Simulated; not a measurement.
# The zinc atom (singlet): density functionals in def2-SVP

Aim: run the zinc atom (singlet) with a set of functionals in one basis and compare levels, spin and time.

Program: an electronic-structure code, Gaussian basis. Level of theory: def2-SVP, all electrons in the functionals, frozen cores in the correlation of double hybrids and RPA. These are calculated values, not measurements.

Plan: SPW92, PBE, BLYP, revPBE, r2SCAN, B97M-V, PBE0, B3LYP, r2SCANh, r2SCAN0, BHLYP, CAM-B3LYP, wB97X-V, wB97M-V, HSE06, B2PLYP, PBE-QIDH, RPA-PBE.

## 1. The atom

A free atom, in its lowest state of this spin that the program finds.

1 atom, charge 0, spin multiplicity 1.

No dispersion term is added; B97M-V, wB97X-V, wB97M-V hold VV10 nonlocal correlation. B3LYP takes the VWN-RPA correlation. HSE06 is the plane-wave form.

## 2. SPW92 (restricted)

Input file in.yaml:

```yaml
crystal:
  periodic: [false, false, false]
  atoms:
    - {symbol: Zn, position_ang: [0.000000, 0.000000, 0.000000]}
basis:
  gaussian: {orbitals: def2-SVP}
hamiltonian: {xc: {name: SPW92}}
```

Command:

```bash
$ dft run in.yaml --threads 1 --pin off --events-out ev --progress --plain --max-ram 2393MiB
```

What it wrote:

```text
Functional definition: SPW92
  name "SPW92"
  cite "Dirac, Proc. Camb. Phil. Soc. 26, 376 (1930) doi:10.1017/S0305004100016108"
  cite "Slater, Phys. Rev. 81, 385 (1951) doi:10.1103/PhysRev.81.385"
  cite "Perdew & Wang, Phys. Rev. B 45, 13244 (1992) doi:10.1103/PhysRevB.45.13244"
  exchange = slater_x
  correlation = pw_c
358 factors; their error is unknown
mean field evaluation 1: about -48333.0133 eV, gradient 2.0e1 eV
mean field evaluation 2: about -48332.4264 eV, gradient 3.0e1 eV
mean field evaluation 4: about -48333.4314 eV, gradient 6.5e-2 eV
mean field evaluation 8: about -48333.4100 eV, gradient 3.9e-5 eV
mean field -48333.41001556 eV, -1776.2200565097 hartree, gradient 3.7e-5 eV, S^2 0.000000; 0 other end points of the search recorded, 0 dependent functions left out
reference -48333.41004197 eV, -1776.2200574802 hartree; 15, 15 occupied and 16, 16 virtual orbitals, 358 factors
Total energy: -48333.41004197 eV, -1776.2200574802 hartree
```

It took 0.15 s on 1 thread of Intel Xeon Platinum 8375C at 2.90GHz, shared host.

## 3. PBE (restricted)

Edit in.yaml of step 2 so:

```diff
@@ -6,2 +6,3 @@
   gaussian: {orbitals: def2-SVP}
-hamiltonian: {xc: {name: SPW92}}
+hamiltonian: {xc: {name: PBE}}
+output: {orbitals: {seedname: orbitals}}
```

The command is unchanged.

What it wrote:

```text
Functional definition: PBE
  name "PBE"
  cite "Perdew, Burke & Ernzerhof, Phys. Rev. Lett. 77, 3865 (1996) doi:10.1103/PhysRevLett.77.3865"
  parent pbe
  parameter kappa = 0.804
  parameter beta = 0.06672455060314922
  exchange = pbe_x(kappa = kappa, mu = beta*pi^2/3)
  correlation = pbe_c(beta = beta)
358 factors; their error is unknown
mean field evaluation 1: about -48404.7868 eV, gradient 1.8e1 eV
mean field evaluation 2: about -48404.3530 eV, gradient 2.6e1 eV
mean field evaluation 4: about -48405.1058 eV, gradient 5.4e-2 eV
mean field evaluation 8: about -48405.0844 eV, gradient 4.8e-5 eV
mean field -48405.08441838 eV, -1778.8540422307 hartree, gradient 4.5e-5 eV, S^2 0.000000; 0 other end points of the search recorded, 0 dependent functions left out
reference -48405.08444562 eV, -1778.8540432318 hartree; 15, 15 occupied and 16, 16 virtual orbitals, 358 factors
Total energy: -48405.08444562 eV, -1778.8540432318 hartree
```

Wall time 0.21 s (1 thread of Intel Xeon Platinum 8375C at 2.90GHz, shared host).

## 4. BLYP (restricted)

Input file in.yaml:

```yaml
crystal:
  periodic: [false, false, false]
  atoms:
    - {symbol: Zn, position_ang: [0.000000, 0.000000, 0.000000]}
basis:
  gaussian: {orbitals: def2-SVP}
hamiltonian: {xc: {name: BLYP}}
```

The command is unchanged.

What it wrote:

```text
Functional definition: BLYP
  name "BLYP"
  cite "Becke, Phys. Rev. A 38, 3098 (1988) doi:10.1103/PhysRevA.38.3098"
  cite "Lee, Yang & Parr, Phys. Rev. B 37, 785 (1988) doi:10.1103/PhysRevB.37.785"
  parameter beta = 0.0042
  parameter a = 0.04918
  parameter b = 0.132
  parameter c = 0.2533
  parameter d = 0.349
  exchange = b88_x(beta = beta)
  correlation = lyp_c(a = a, b = b, c = c, d = d)
358 factors; their error is unknown
mean field evaluation 1: about -48414.5236 eV, gradient 2.0e1 eV
mean field evaluation 2: about -48413.9635 eV, gradient 2.9e1 eV
mean field evaluation 4: about -48414.9239 eV, gradient 8.4e-2 eV
mean field evaluation 8: about -48414.9026 eV, gradient 2.3e-5 eV
mean field -48414.90255190 eV, -1779.2148519826 hartree, gradient 7.7e-6 eV, S^2 0.000000; 0 other end points of the search recorded, 0 dependent functions left out
reference -48414.90275133 eV, -1779.2148593115 hartree; 15, 15 occupied and 16, 16 virtual orbitals, 358 factors
Total energy: -48414.90275133 eV, -1779.2148593115 hartree
```

Wall time 0.24 s (1 thread of Intel Xeon Platinum 8375C at 2.90GHz, shared host).

## 5. revPBE (restricted)

Edit in.yaml of step 4 so:

```diff
@@ -6,2 +6,2 @@
   gaussian: {orbitals: def2-SVP}
-hamiltonian: {xc: {name: BLYP}}
+hamiltonian: {xc: {name: revPBE}}
```

The command is unchanged.

What it wrote:

```text
Functional definition: revPBE
  name "revPBE"
  cite "Zhang & Yang, Phys. Rev. Lett. 80, 890 (1998) doi:10.1103/PhysRevLett.80.890"
  cite "Perdew, Burke & Ernzerhof, Phys. Rev. Lett. 77, 3865 (1996) doi:10.1103/PhysRevLett.77.3865"
  parameter kappa = 1.245
  parameter beta = 0.06672455060314922
  exchange = pbe_x(kappa = kappa, mu = beta*pi^2/3)
  correlation = pbe_c(beta = beta)
358 factors; their error is unknown
mean field evaluation 1: about -48408.9376 eV, gradient 1.7e1 eV
mean field evaluation 2: about -48408.5571 eV, gradient 2.4e1 eV
mean field evaluation 4: about -48409.2219 eV, gradient 5.0e-2 eV
mean field evaluation 8: about -48409.2005 eV, gradient 6.3e-5 eV
mean field -48409.20053998 eV, -1779.0053069095 hartree, gradient 6.2e-5 eV, S^2 0.000000; 0 other end points of the search recorded, 0 dependent functions left out
reference -48409.20057384 eV, -1779.0053081540 hartree; 15, 15 occupied and 16, 16 virtual orbitals, 358 factors
Total energy: -48409.20057384 eV, -1779.0053081540 hartree
```

It took 0.21 s on 1 thread of Intel Xeon Platinum 8375C at 2.90GHz, shared host.

## 6. r2SCAN (restricted)

Edit in.yaml of step 5 so:

```diff
@@ -6,2 +6,2 @@
   gaussian: {orbitals: def2-SVP}
-hamiltonian: {xc: {name: revPBE}}
+hamiltonian: {xc: {name: r2SCAN}}
```

Launched as before.

What it wrote:

```text
Functional definition: r2SCAN
  name "r2SCAN"
  cite "Furness, Kaplan, Ning, Perdew & Sun, J. Phys. Chem. Lett. 11, 8208 (2020) doi:10.1021/acs.jpclett.0c02405"
  cite "Furness, Kaplan, Ning, Perdew & Sun, J. Phys. Chem. Lett. 11, 9248 (2020) doi:10.1021/acs.jpclett.0c03077"
  parent r2scan
  parameter k0 = 0.174
  parameter k1 = 0.065
  parameter a1 = 4.9479
  exchange = r2scan_x(k0 = k0, k1 = k1, a1 = a1)
  correlation = r2scan_c
358 factors; their error is unknown
mean field evaluation 1: about -48411.8053 eV, gradient 1.1e1 eV
mean field evaluation 2: about -48411.6615 eV, gradient 1.6e1 eV
mean field evaluation 4: about -48411.9375 eV, gradient 1.1e-1 eV
mean field evaluation 8: about -48411.9130 eV, gradient 8.0e-5 eV
mean field -48411.91296363 eV, -1779.1049866403 hartree, gradient 7.6e-5 eV, S^2 0.000000; 0 other end points of the search recorded, 0 dependent functions left out
reference -48411.91297347 eV, -1779.1049870017 hartree; 15, 15 occupied and 16, 16 virtual orbitals, 358 factors
Total energy: -48411.91297347 eV, -1779.1049870017 hartree
```

Wall time 0.54 s (1 thread of Intel Xeon Platinum 8375C at 2.90GHz, shared host).

## 7. B97M-V (restricted)

Edit in.yaml of step 6 so:

```diff
@@ -6,2 +6,2 @@
   gaussian: {orbitals: def2-SVP}
-hamiltonian: {xc: {name: r2SCAN}}
+hamiltonian: {xc: {name: B97M-V}}
```

Launched as before.

What it wrote (excerpt; [...] marks lines left out):

```text
Functional definition: B97M-V
  name "B97M-V"
  cite "Mardirossian & Head-Gordon, J. Chem. Phys. 142, 074111 (2015) doi:10.1063/1.4907719"
  cite "Becke, J. Chem. Phys. 107, 8554 (1997) doi:10.1063/1.475007"
  cite "Vydrov & Van Voorhis, J. Chem. Phys. 133, 244103 (2010) doi:10.1063/1.3521275"
  # Of w^i u^j: cxij and so on, Table III.
[...]
  gx(w, u) = cx00 + cx01*u + cx02*u^2 + (cx10 + cx11*u)*w
  gss(w, u) = css00 + css02*u^2 + css10*w + (css32*w^3 + css42*w^4)*u^2
  gos(w, u) = cos00 + cos01*u + cos03*u^3 + cos10*w + cos32*w^3*u^2
[...]
      + integral(e_c_pw_mod_opposite_spin*gos(b97_w_opposite, b97_u_opposite)) + vv10(b, c)
358 factors; their error is unknown
[...]
mean field -48402.95810847 eV, -1778.7759017830 hartree, gradient 3.2e-5 eV, S^2 0.000000; 0 other end points of the search recorded, 0 dependent functions left out
reference -48402.95814847 eV, -1778.7759032527 hartree; 15, 15 occupied and 16, 16 virtual orbitals, 358 factors
Total energy: -48402.95814847 eV, -1778.7759032527 hartree
```

Run time: 0.75 s. Hardware: 1 thread of Intel Xeon Platinum 8375C at 2.90GHz, shared host.

## 8. PBE0 (restricted)

Edit in.yaml of step 7 so:

```diff
@@ -6,2 +6,3 @@
   gaussian: {orbitals: def2-SVP}
-hamiltonian: {xc: {name: B97M-V}}
+hamiltonian: {xc: {name: PBE0}}
+output: {orbitals: {seedname: orbitals}}
```

The command is unchanged.

What it wrote:

```text
Functional definition: PBE0
  name "PBE0"
  cite "Adamo & Barone, J. Chem. Phys. 110, 6158 (1999) doi:10.1063/1.478522"
  cite "Perdew, Burke & Ernzerhof, Phys. Rev. Lett. 77, 3865 (1996) doi:10.1103/PhysRevLett.77.3865"
  parent pbe
  parameter a = 0.25
  parameter kappa = 0.804
  parameter beta = 0.06672455060314922
  exchange = (1 - a)*pbe_x(kappa = kappa, mu = beta*pi^2/3) + a*exact_x
  correlation = pbe_c(beta = beta)
237 factors; integrals over basis functions are off by at most 1.1e-4 eV
mean field evaluation 1: about -48405.7211 eV, gradient 9.4e0 eV
mean field evaluation 2: about -48405.6611 eV, gradient 1.2e1 eV
mean field evaluation 4: about -48405.8150 eV, gradient 6.3e-2 eV
mean field evaluation 8: about -48405.8146 eV, gradient 2.8e-4 eV
mean field -48405.81458275 eV, -1778.8808752765 hartree, gradient 1.0e-5 eV, S^2 0.000000; 0 other end points of the search recorded, 0 dependent functions left out
reference -48405.81460321 eV, -1778.8808760285 hartree; 15, 15 occupied and 16, 16 virtual orbitals, 237 factors
Total energy: -48405.81460321 eV, -1778.8808760285 hartree
```

Run time: 0.27 s. Hardware: 1 thread of Intel Xeon Platinum 8375C at 2.90GHz, shared host.

## 9. B3LYP (restricted)

Input file in.yaml:

```yaml
crystal:
  periodic: [false, false, false]
  atoms:
    - {symbol: Zn, position_ang: [0.000000, 0.000000, 0.000000]}
basis:
  gaussian: {orbitals: def2-SVP}
hamiltonian: {xc: {name: B3LYP}}
```

Same command.

What it wrote (excerpt; [...] marks lines left out):

```text
Functional definition: B3LYP
  name "B3LYP"
  cite "Stephens, Devlin, Chabalowski & Frisch, J. Phys. Chem. 98, 11623 (1994) doi:10.1021/j100096a001"
  cite "Becke, Phys. Rev. A 38, 3098 (1988) doi:10.1103/PhysRevA.38.3098"
  cite "Lee, Yang & Parr, Phys. Rev. B 37, 785 (1988) doi:10.1103/PhysRevB.37.785"
  cite "Vosko, Wilk & Nusair, Can. J. Phys. 58, 1200 (1980) doi:10.1139/p80-159"
[...]
237 factors; integrals over basis functions are off by at most 1.1e-4 eV
[...]
mean field -48414.10139517 eV, -1779.1854100161 hartree, gradient 2.6e-5 eV, S^2 0.000000; 0 other end points of the search recorded, 0 dependent functions left out
reference -48414.10154617 eV, -1779.1854155652 hartree; 15, 15 occupied and 16, 16 virtual orbitals, 237 factors
Total energy: -48414.10154617 eV, -1779.1854155652 hartree
```

Wall time 0.3 s (1 thread of Intel Xeon Platinum 8375C at 2.90GHz, shared host).

## 10. r2SCANh (restricted)

Edit in.yaml of step 9 so:

```diff
@@ -6,2 +6,2 @@
   gaussian: {orbitals: def2-SVP}
-hamiltonian: {xc: {name: B3LYP}}
+hamiltonian: {xc: {name: r2SCANh}}
```

The command is unchanged.

What it wrote (excerpt; [...] marks lines left out):

```text
Functional definition: r2SCANh
  name "r2SCANh"
  cite "Bursch, Neugebauer, Ehlert & Grimme, J. Chem. Phys. 156, 134105 (2022) doi:10.1063/5.0086040"
  cite "Furness, Kaplan, Ning, Perdew & Sun, J. Phys. Chem. Lett. 11, 8208 (2020) doi:10.1021/acs.jpclett.0c02405"
  cite "Furness, Kaplan, Ning, Perdew & Sun, J. Phys. Chem. Lett. 11, 9248 (2020) doi:10.1021/acs.jpclett.0c03077"
  parent r2scan
[...]
237 factors; integrals over basis functions are off by at most 1.1e-4 eV
[...]
mean field -48411.59758029 eV, -1779.0933965162 hartree, gradient 1.1e-5 eV, S^2 0.000000; 0 other end points of the search recorded, 0 dependent functions left out
reference -48411.59758917 eV, -1779.0933968425 hartree; 15, 15 occupied and 16, 16 virtual orbitals, 237 factors
Total energy: -48411.59758917 eV, -1779.0933968425 hartree
```

It took 0.57 s on 1 thread of Intel Xeon Platinum 8375C at 2.90GHz, shared host.

## 11. r2SCAN0 (restricted)

Edit in.yaml of step 10 so:

```diff
@@ -6,2 +6,2 @@
   gaussian: {orbitals: def2-SVP}
-hamiltonian: {xc: {name: r2SCANh}}
+hamiltonian: {xc: {name: r2SCAN0}}
```

The command is unchanged.

What it wrote (excerpt; [...] marks lines left out):

```text
Functional definition: r2SCAN0
  name "r2SCAN0"
  cite "Bursch, Neugebauer, Ehlert & Grimme, J. Chem. Phys. 156, 134105 (2022) doi:10.1063/5.0086040"
  cite "Furness, Kaplan, Ning, Perdew & Sun, J. Phys. Chem. Lett. 11, 8208 (2020) doi:10.1021/acs.jpclett.0c02405"
  cite "Furness, Kaplan, Ning, Perdew & Sun, J. Phys. Chem. Lett. 11, 9248 (2020) doi:10.1021/acs.jpclett.0c03077"
  parent r2scan
[...]
237 factors; integrals over basis functions are off by at most 1.1e-4 eV
[...]
mean field -48411.12991441 eV, -1779.0762101121 hartree, gradient 3.0e-5 eV, S^2 0.000000; 0 other end points of the search recorded, 0 dependent functions left out
reference -48411.12992188 eV, -1779.0762103868 hartree; 15, 15 occupied and 16, 16 virtual orbitals, 237 factors
Total energy: -48411.12992188 eV, -1779.0762103868 hartree
```

Run time: 0.51 s. Hardware: 1 thread of Intel Xeon Platinum 8375C at 2.90GHz, shared host.

(Part 1 of 2 ends here.)
